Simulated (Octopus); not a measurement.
The system is Si.

```
Si
1.0
     4.37522   -2.57734    0.00000
     4.37522    2.57734    0.00000
     0.00000    0.00000    5.18307
Si
8
Direct
  0.79429 0.79429 0.00000
  0.29429 0.29429 0.50000
  0.20572 0.20572 0.00000
  0.70571 0.70571 0.50000
  0.15562 0.84438 0.67413
  0.84438 0.15562 0.32587
  0.34438 0.65562 0.17413
  0.65562 0.34438 0.82587
```

This isn't the form of Si at room conditions, which is diamond.

| Property | Result |
| --- | --- |
| Program | Octopus 16.4 |
| Task | single point |
| Functional | PBEsol |
| Potentials or basis | pseudodojo_pbesol (PseudoDojo 0.4, PBEsol) |
| Grid spacing | 0.188 × 0.188 × 0.185 Å |
| k mesh | 6 × 6 × 5 |
| Occupations | fermi-dirac, width 0.05 eV |
| Spin | no spin polarisation |

On this cell: largest force 0.061 eV/Å; band gap on the k mesh none (metal or under the smearing width).

The same run follows on a disturbed copy (atoms moved at random, drawn with an rms of 0.05 Å):

```xyz
8
Lattice="4.3752 -2.5773 0.0000 4.3752 2.5773 0.0000 0.0000 0.0000 5.1831" Properties=species:S:1:pos:R:3 pbc="T T T"
Si    6.9604    0.0176    0.0245
Si    2.5466   -0.0387    2.6317
Si    1.7837    0.0199    0.0123
Si    6.2136   -0.0753    2.5617
Si    4.4195    1.7881    3.5151
Si    4.3711   -1.7781    1.6693
Si    4.3710    0.8283    0.9034
Si    4.3127   -0.8189    4.2716
```

Problem. What changes?

Solution. The energy (extrapolated to zero smearing) moves by +3.6 meV/atom; largest force 0.296 eV/Å; band gap on the k mesh none (metal or under the smearing width).

Forces in eV/Å, atoms in the order of the input:
```
Si  -0.226 -0.083 -0.098
Si   0.036  0.052 -0.149
Si   0.215  0.013  0.040
Si  -0.130  0.090  0.176
Si  -0.008 -0.120 -0.128
Si  -0.007  0.069  0.122
Si  -0.013 -0.283  0.003
Si   0.132  0.263  0.035
```

Time and hardware: of two timed runs behind this (PBEsol single point; inputs of 8 atoms), the shorter needed 12 min of wall time and the longer 19 min, on one thread of Intel Xeon Platinum 8375C (Ice Lake). Launch command: `OMP_NUM_THREADS=1 octopus > out.log`. The hosts were shared with other jobs.
